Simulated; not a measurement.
**The indium atom (doublet): density functionals in def2-TZVP**

Aim: run the indium atom (doublet) with a set of functionals in one basis and compare levels, spin and time.

Method: def2-TZVP, all electrons in the functionals, frozen cores in the correlation of double hybrids and RPA; program: unnamed code, Gaussian basis.

Plan: SPW92, PBE, BLYP, revPBE, r2SCAN, B97M-V, PBE0, B3LYP, r2SCANh, r2SCAN0, BHLYP, CAM-B3LYP, wB97X-V, wB97M-V, HSE06, B2PLYP, PBE-QIDH, RPA-PBE.

### 1 The atom

A free atom, in its lowest state of this spin that the program finds. No spin-orbit coupling is included. Elements past krypton take def2 core potentials.

1 atom, charge 0, spin multiplicity 2.

No dispersion term is added; B97M-V, wB97X-V, wB97M-V hold VV10 nonlocal correlation. B3LYP takes the VWN-RPA correlation. HSE06 is the plane-wave form.

### 2 SPW92 (unrestricted)

Contents of in.yaml:

```yaml
crystal:
  periodic: [false, false, false]
  atoms:
    - {symbol: In, position_ang: [0.000000, 0.000000, 0.000000]}
basis:
  gaussian: {orbitals: def2-TZVP}
magnetization: {spin_polarized: true, initial_magnetization: 1}
hamiltonian: {xc: {name: SPW92}}
```

Command:

```bash
$ dft run in.yaml --threads 1 --pin off --events-out ev --progress --plain --max-ram 2393MiB
```

The program printed:

```text
Functional definition: SPW92
  name "SPW92"
  cite "Dirac, Proc. Camb. Phil. Soc. 26, 376 (1930) doi:10.1017/S0305004100016108"
  cite "Slater, Phys. Rev. 81, 385 (1951) doi:10.1103/PhysRev.81.385"
  cite "Perdew & Wang, Phys. Rev. B 45, 13244 (1992) doi:10.1103/PhysRevB.45.13244"
  exchange = slater_x
  correlation = pw_c
379 factors; their error is unknown
mean field evaluation 1: about -5164.3059 eV, gradient 6.2e0 eV
mean field evaluation 2: about -5164.2867 eV, gradient 6.4e0 eV
mean field evaluation 4: about -5164.4135 eV, gradient 1.5e0 eV
mean field evaluation 8: about -5164.4271 eV, gradient 6.0e-1 eV
mean field evaluation 16: about -5164.4272 eV, gradient 3.5e-3 eV
mean field evaluation 32: about -5164.3747 eV, gradient 2.7e0 eV
mean field -5164.42723705 eV, -189.7892003871 hartree, gradient 1.4e-5 eV, S^2 0.750760; 3 other end points of the search recorded, 0 dependent functions left out
reference -5164.42726337 eV, -189.7892013544 hartree; 11, 10 occupied and 39, 40 virtual orbitals, 379 factors
Total energy: -5164.42726337 eV, -189.7892013544 hartree
```

It took 0.66 s on 1 thread of AMD EPYC 7R43, shared host.

From the report: ⟨S²⟩ of the determinant 0.751 (pure doublet: 0.75).

### 3 PBE (unrestricted)

in.yaml, as its differences from that of step 2:

```diff
@@ -7,2 +7,3 @@
 magnetization: {spin_polarized: true, initial_magnetization: 1}
-hamiltonian: {xc: {name: SPW92}}
+hamiltonian: {xc: {name: PBE}}
+output: {orbitals: {seedname: orbitals}}
```

Same command.

The program printed:

```text
Functional definition: PBE
  name "PBE"
  cite "Perdew, Burke & Ernzerhof, Phys. Rev. Lett. 77, 3865 (1996) doi:10.1103/PhysRevLett.77.3865"
  parent pbe
  parameter kappa = 0.804
  parameter beta = 0.06672455060314922
  exchange = pbe_x(kappa = kappa, mu = beta*pi^2/3)
  correlation = pbe_c(beta = beta)
379 factors; their error is unknown
mean field evaluation 1: about -5173.2942 eV, gradient 3.6e0 eV
mean field evaluation 2: about -5173.3475 eV, gradient 2.2e0 eV
mean field evaluation 4: about -5173.3590 eV, gradient 6.7e-2 eV
mean field evaluation 8: about -5173.3566 eV, gradient 4.5e-4 eV
mean field evaluation 16: about -5173.3566 eV, gradient 6.8e-4 eV
mean field evaluation 32: about -5173.3566 eV, gradient 4.2e-4 eV
mean field -5173.35659289 eV, -190.1173481615 hartree, gradient 4.5e-5 eV, S^2 0.751805; 3 other end points of the search recorded, 0 dependent functions left out
reference -5173.35662626 eV, -190.1173493881 hartree; 11, 10 occupied and 39, 40 virtual orbitals, 379 factors
Total energy: -5173.35662626 eV, -190.1173493881 hartree
```

Wall time 1.3 s (1 thread of AMD EPYC 7R43, shared host).

From the report: ⟨S²⟩ of the determinant 0.752 (pure doublet: 0.75).

### 4 BLYP (unrestricted)

in.yaml, as its differences from that of step 3:

```diff
@@ -7,3 +7,2 @@
 magnetization: {spin_polarized: true, initial_magnetization: 1}
-hamiltonian: {xc: {name: PBE}}
-output: {orbitals: {seedname: orbitals}}
+hamiltonian: {xc: {name: BLYP}}
```

The command is unchanged.

The program printed:

```text
Functional definition: BLYP
  name "BLYP"
  cite "Becke, Phys. Rev. A 38, 3098 (1988) doi:10.1103/PhysRevA.38.3098"
  cite "Lee, Yang & Parr, Phys. Rev. B 37, 785 (1988) doi:10.1103/PhysRevB.37.785"
  parameter beta = 0.0042
  parameter a = 0.04918
  parameter b = 0.132
  parameter c = 0.2533
  parameter d = 0.349
  exchange = b88_x(beta = beta)
  correlation = lyp_c(a = a, b = b, c = c, d = d)
379 factors; their error is unknown
mean field evaluation 1: about -5172.2917 eV, gradient 3.9e0 eV
mean field evaluation 2: about -5172.3519 eV, gradient 2.6e0 eV
mean field evaluation 4: about -5172.3682 eV, gradient 5.9e-2 eV
mean field evaluation 8: about -5172.3659 eV, gradient 4.3e-4 eV
mean field evaluation 16: about -5172.3659 eV, gradient 8.0e-4 eV
mean field evaluation 32: about -5172.3132 eV, gradient 2.6e0 eV
mean field -5172.36587278 eV, -190.0809398690 hartree, gradient 1.8e-5 eV, S^2 0.751186; 5 other end points of the search recorded, 0 dependent functions left out
reference -5172.36608832 eV, -190.0809477902 hartree; 11, 10 occupied and 39, 40 virtual orbitals, 379 factors
Total energy: -5172.36608832 eV, -190.0809477902 hartree
```

It took 1.5 s on 1 thread of AMD EPYC 7R43, shared host.

From the report: ⟨S²⟩ of the determinant 0.751 (pure doublet: 0.75).

### 5 revPBE (unrestricted)

in.yaml, as its differences from that of step 4:

```diff
@@ -7,2 +7,2 @@
 magnetization: {spin_polarized: true, initial_magnetization: 1}
-hamiltonian: {xc: {name: BLYP}}
+hamiltonian: {xc: {name: revPBE}}
```

The command is unchanged.

The program printed:

```text
Functional definition: revPBE
  name "revPBE"
  cite "Zhang & Yang, Phys. Rev. Lett. 80, 890 (1998) doi:10.1103/PhysRevLett.80.890"
  cite "Perdew, Burke & Ernzerhof, Phys. Rev. Lett. 77, 3865 (1996) doi:10.1103/PhysRevLett.77.3865"
  parameter kappa = 1.245
  parameter beta = 0.06672455060314922
  exchange = pbe_x(kappa = kappa, mu = beta*pi^2/3)
  correlation = pbe_c(beta = beta)
379 factors; their error is unknown
mean field evaluation 1: about -5174.7481 eV, gradient 3.1e0 eV
mean field evaluation 2: about -5174.8023 eV, gradient 1.6e0 eV
mean field evaluation 4: about -5174.8086 eV, gradient 8.4e-2 eV
mean field evaluation 8: about -5174.8062 eV, gradient 5.0e-4 eV
mean field evaluation 16: about -5174.8062 eV, gradient 6.0e-4 eV
mean field evaluation 32: about -5174.8062 eV, gradient 1.6e-5 eV
mean field -5174.80615833 eV, -190.1706187090 hartree, gradient 5.2e-5 eV, S^2 0.752270; 2 other end points of the search recorded, 0 dependent functions left out
reference -5174.80619986 eV, -190.1706202352 hartree; 11, 10 occupied and 39, 40 virtual orbitals, 379 factors
Total energy: -5174.80619986 eV, -190.1706202352 hartree
```

Run time: 1.2 s. Hardware: 1 thread of AMD EPYC 7R43, shared host.

From the report: ⟨S²⟩ of the determinant 0.752 (pure doublet: 0.75).

### 6 r2SCAN (unrestricted)

in.yaml, as its differences from that of step 5:

```diff
@@ -7,2 +7,2 @@
 magnetization: {spin_polarized: true, initial_magnetization: 1}
-hamiltonian: {xc: {name: revPBE}}
+hamiltonian: {xc: {name: r2SCAN}}
```

Launched as before.

The program printed:

```text
Functional definition: r2SCAN
  name "r2SCAN"
  cite "Furness, Kaplan, Ning, Perdew & Sun, J. Phys. Chem. Lett. 11, 8208 (2020) doi:10.1021/acs.jpclett.0c02405"
  cite "Furness, Kaplan, Ning, Perdew & Sun, J. Phys. Chem. Lett. 11, 9248 (2020) doi:10.1021/acs.jpclett.0c03077"
  parent r2scan
  parameter k0 = 0.174
  parameter k1 = 0.065
  parameter a1 = 4.9479
  exchange = r2scan_x(k0 = k0, k1 = k1, a1 = a1)
  correlation = r2scan_c
379 factors; their error is unknown
mean field evaluation 1: about -5175.0410 eV, gradient 2.5e0 eV
mean field evaluation 2: about -5175.1009 eV, gradient 4.5e-1 eV
mean field evaluation 4: about -5175.1014 eV, gradient 9.9e-2 eV
mean field evaluation 8: about -5175.1015 eV, gradient 7.1e-4 eV
mean field evaluation 16: about -5175.1015 eV, gradient 6.9e-4 eV
mean field evaluation 32: about -5175.1014 eV, gradient 1.1e-1 eV
mean field -5175.10150724 eV, -190.1814725811 hartree, gradient 4.8e-5 eV, S^2 0.755261; 3 other end points of the search recorded, 0 dependent functions left out
reference -5175.10152721 eV, -190.1814733151 hartree; 11, 10 occupied and 39, 40 virtual orbitals, 379 factors
Total energy: -5175.10152721 eV, -190.1814733151 hartree
```

It took 2.6 s on 1 thread of AMD EPYC 7R43, shared host.

From the report: ⟨S²⟩ of the determinant 0.755 (pure doublet: 0.75).

### 7 B97M-V (unrestricted)

in.yaml, as its differences from that of step 6:

```diff
@@ -7,2 +7,2 @@
 magnetization: {spin_polarized: true, initial_magnetization: 1}
-hamiltonian: {xc: {name: r2SCAN}}
+hamiltonian: {xc: {name: B97M-V}}
```

Launched as before.

The program printed, cut to the lines that bear on the results:

```text
Functional definition: B97M-V
  name "B97M-V"
  cite "Mardirossian & Head-Gordon, J. Chem. Phys. 142, 074111 (2015) doi:10.1063/1.4907719"
  cite "Becke, J. Chem. Phys. 107, 8554 (1997) doi:10.1063/1.475007"
  cite "Vydrov & Van Voorhis, J. Chem. Phys. 133, 244103 (2010) doi:10.1063/1.3521275"
  # Of w^i u^j: cxij and so on, Table III.
[...]
  gx(w, u) = cx00 + cx01*u + cx02*u^2 + (cx10 + cx11*u)*w
  gss(w, u) = css00 + css02*u^2 + css10*w + (css32*w^3 + css42*w^4)*u^2
  gos(w, u) = cos00 + cos01*u + cos03*u^3 + cos10*w + cos32*w^3*u^2
[...]
      + integral(e_c_pw_mod_opposite_spin*gos(b97_w_opposite, b97_u_opposite)) + vv10(b, c)
379 factors; their error is unknown
[...]
mean field -5173.18464517 eV, -190.1110291994 hartree, gradient 4.3e-6 eV, S^2 0.751203; 1 other end points of the search recorded, 0 dependent functions left out
reference -5173.18469351 eV, -190.1110309758 hartree; 11, 10 occupied and 39, 40 virtual orbitals, 379 factors
Total energy: -5173.18469351 eV, -190.1110309758 hartree
```

Wall time 2.9 s (1 thread of AMD EPYC 7R43, shared host).

From the report: ⟨S²⟩ of the determinant 0.751 (pure doublet: 0.75).

### 8 PBE0 (unrestricted)

in.yaml, as its differences from that of step 7:

```diff
@@ -7,2 +7,3 @@
 magnetization: {spin_polarized: true, initial_magnetization: 1}
-hamiltonian: {xc: {name: B97M-V}}
+hamiltonian: {xc: {name: PBE0}}
+output: {orbitals: {seedname: orbitals}}
```

Launched as before.

The program printed:

```text
Functional definition: PBE0
  name "PBE0"
  cite "Adamo & Barone, J. Chem. Phys. 110, 6158 (1999) doi:10.1063/1.478522"
  cite "Perdew, Burke & Ernzerhof, Phys. Rev. Lett. 77, 3865 (1996) doi:10.1103/PhysRevLett.77.3865"
  parent pbe
  parameter a = 0.25
  parameter kappa = 0.804
  parameter beta = 0.06672455060314922
  exchange = (1 - a)*pbe_x(kappa = kappa, mu = beta*pi^2/3) + a*exact_x
  correlation = pbe_c(beta = beta)
444 factors; their error is unknown
mean field evaluation 1: about -5173.1726 eV, gradient 2.2e0 eV
mean field evaluation 2: about -5173.2066 eV, gradient 5.9e-1 eV
mean field evaluation 4: about -5173.2081 eV, gradient 5.7e-2 eV
mean field evaluation 8: about -5173.2649 eV, gradient 1.5e-3 eV
mean field evaluation 16: about -5173.2649 eV, gradient 2.3e-4 eV
mean field -5173.26485180 eV, -190.1139767387 hartree, gradient 1.3e-5 eV, S^2 0.753242; 1 other end points of the search recorded, 0 dependent functions left out
reference -5173.26487708 eV, -190.1139776676 hartree; 11, 10 occupied and 39, 40 virtual orbitals, 444 factors
Total energy: -5173.26487708 eV, -190.1139776676 hartree
```

Wall time 1 s (1 thread of AMD EPYC 7R43, shared host).

From the report: ⟨S²⟩ of the determinant 0.753 (pure doublet: 0.75).

### 9 B3LYP (unrestricted)

in.yaml, as its differences from that of step 8:

```diff
@@ -7,3 +7,2 @@
 magnetization: {spin_polarized: true, initial_magnetization: 1}
-hamiltonian: {xc: {name: PBE0}}
-output: {orbitals: {seedname: orbitals}}
+hamiltonian: {xc: {name: B3LYP}}
```

Launched as before.

The program printed, cut to the lines that bear on the results:

```text
Functional definition: B3LYP
  name "B3LYP"
  cite "Stephens, Devlin, Chabalowski & Frisch, J. Phys. Chem. 98, 11623 (1994) doi:10.1021/j100096a001"
  cite "Becke, Phys. Rev. A 38, 3098 (1988) doi:10.1103/PhysRevA.38.3098"
  cite "Lee, Yang & Parr, Phys. Rev. B 37, 785 (1988) doi:10.1103/PhysRevB.37.785"
  cite "Vosko, Wilk & Nusair, Can. J. Phys. 58, 1200 (1980) doi:10.1139/p80-159"
[...]
413 factors; their error is unknown
[...]
mean field -5175.24183851 eV, -190.1866296605 hartree, gradient 6.8e-6 eV, S^2 0.751968; 1 other end points of the search recorded, 0 dependent functions left out
reference -5175.24199958 eV, -190.1866355797 hartree; 11, 10 occupied and 39, 40 virtual orbitals, 413 factors
Total energy: -5175.24199958 eV, -190.1866355797 hartree
```

It took 1 s on 1 thread of AMD EPYC 7R43, shared host.

From the report: ⟨S²⟩ of the determinant 0.752 (pure doublet: 0.75).

### 10 r2SCANh (unrestricted)

in.yaml, as its differences from that of step 9:

```diff
@@ -7,2 +7,2 @@
 magnetization: {spin_polarized: true, initial_magnetization: 1}
-hamiltonian: {xc: {name: B3LYP}}
+hamiltonian: {xc: {name: r2SCANh}}
```

Launched as before.

The program printed, cut to the lines that bear on the results:

```text
Functional definition: r2SCANh
  name "r2SCANh"
  cite "Bursch, Neugebauer, Ehlert & Grimme, J. Chem. Phys. 156, 134105 (2022) doi:10.1063/5.0086040"
  cite "Furness, Kaplan, Ning, Perdew & Sun, J. Phys. Chem. Lett. 11, 8208 (2020) doi:10.1021/acs.jpclett.0c02405"
  cite "Furness, Kaplan, Ning, Perdew & Sun, J. Phys. Chem. Lett. 11, 9248 (2020) doi:10.1021/acs.jpclett.0c03077"
  parent r2scan
[...]
379 factors; their error is unknown
[...]
mean field -5174.74056080 eV, -190.1682080443 hartree, gradient 6.1e-6 eV, S^2 0.755514; 3 other end points of the search recorded, 0 dependent functions left out
reference -5174.74057881 eV, -190.1682087061 hartree; 11, 10 occupied and 39, 40 virtual orbitals, 379 factors
Total energy: -5174.74057881 eV, -190.1682087061 hartree
```

It took 2.5 s on 1 thread of AMD EPYC 7R43, shared host.

From the report: ⟨S²⟩ of the determinant 0.756 (pure doublet: 0.75).

(Part 1 of 2 ends here.)
